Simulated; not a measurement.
# HfCd: convergence with k mesh

HfCd:

```xyz
4
Lattice="3.0473 0.0000 0.0000 0.0000 3.0473 0.0000 0.0000 0.0000 9.1625" Properties=species:S:1:pos:R:3 pbc="T T T"
Hf    1.4866    0.0050    1.0415
Hf   -0.0426    1.5212    8.0896
Cd    1.5272    0.0118    5.7155
Cd    0.0723    1.5285    3.4675
```

The cell comes from a database or a generator and needn't be the stable form of this composition.

The cell isn't the ideal one: atoms moved at random, drawn with an rms of 0.05 Å.

```yaml
Program: an electronic-structure code
Task: convergence study
Functional: PBEsol
Potentials_or_basis: built-in PAW
Cutoff: "420 eV (not typed: the program's choice for these potentials)"
k_mesh: 3 × 3 × 1
Occupations: fermi-dirac, width 0.1 eV
Spin: no spin polarisation
```

These are the settings of the first run; the series varies k mesh, with any setting tied to it.

Hardware: 2 threads of Arm Neoverse V2, with other jobs on the host.

The values tried are 3 × 3 × 1, 4 × 4 × 2, 5 × 5 × 2, 6 × 6 × 2, 8 × 8 × 3, 10 × 10 × 4, 12 × 12 × 4, 14 × 14 × 5, loosest first. From which on does the energy stay within 1 meV/atom of the tightest run that finished?

From 12 × 12 × 4 on.

```csv
k mesh,"energy less the tightest run, at zero smearing (meV/atom)",pressure (GPa),largest force (eV/Å),SCF cycles,CPU time (s),peak memory (GiB)
3 × 3 × 1,-61.82,-3.84,0.590,8,2.5,0.33
4 × 4 × 2,-36.10,-2.22,0.421,7,6.4,0.36
5 × 5 × 2,4.96,-1.38,0.507,8,10,0.38
6 × 6 × 2,7.49,-1.70,0.566,9,16,0.42
8 × 8 × 3,0.18,-1.73,0.523,9,44,0.57
10 × 10 × 4,-6.21,-1.75,0.509,9,94,0.85
12 × 12 × 4,-0.94,-1.73,0.473,9,140,1.1
14 × 14 × 5,0.00,-1.71,0.510,9,230,1.6
```

Against the tightest run, the pressure stays within 0.1 GPa from 6 × 6 × 2 on. Not settled before the last step: the largest force (to 0.005 eV/Å). Meshes of other sizes hit other points, so gaps and Fermi surfaces needn't settle smoothly. The tightest run that finished is the yardstick and may itself not be fully converged.

Caveat, for the tightest run too: the PAW data sets come from PBE, with cores solved anew for the run's functional, which leaves a small shift of forces and pressure. The run has no spin-orbit coupling, so splittings on Hf are missing.
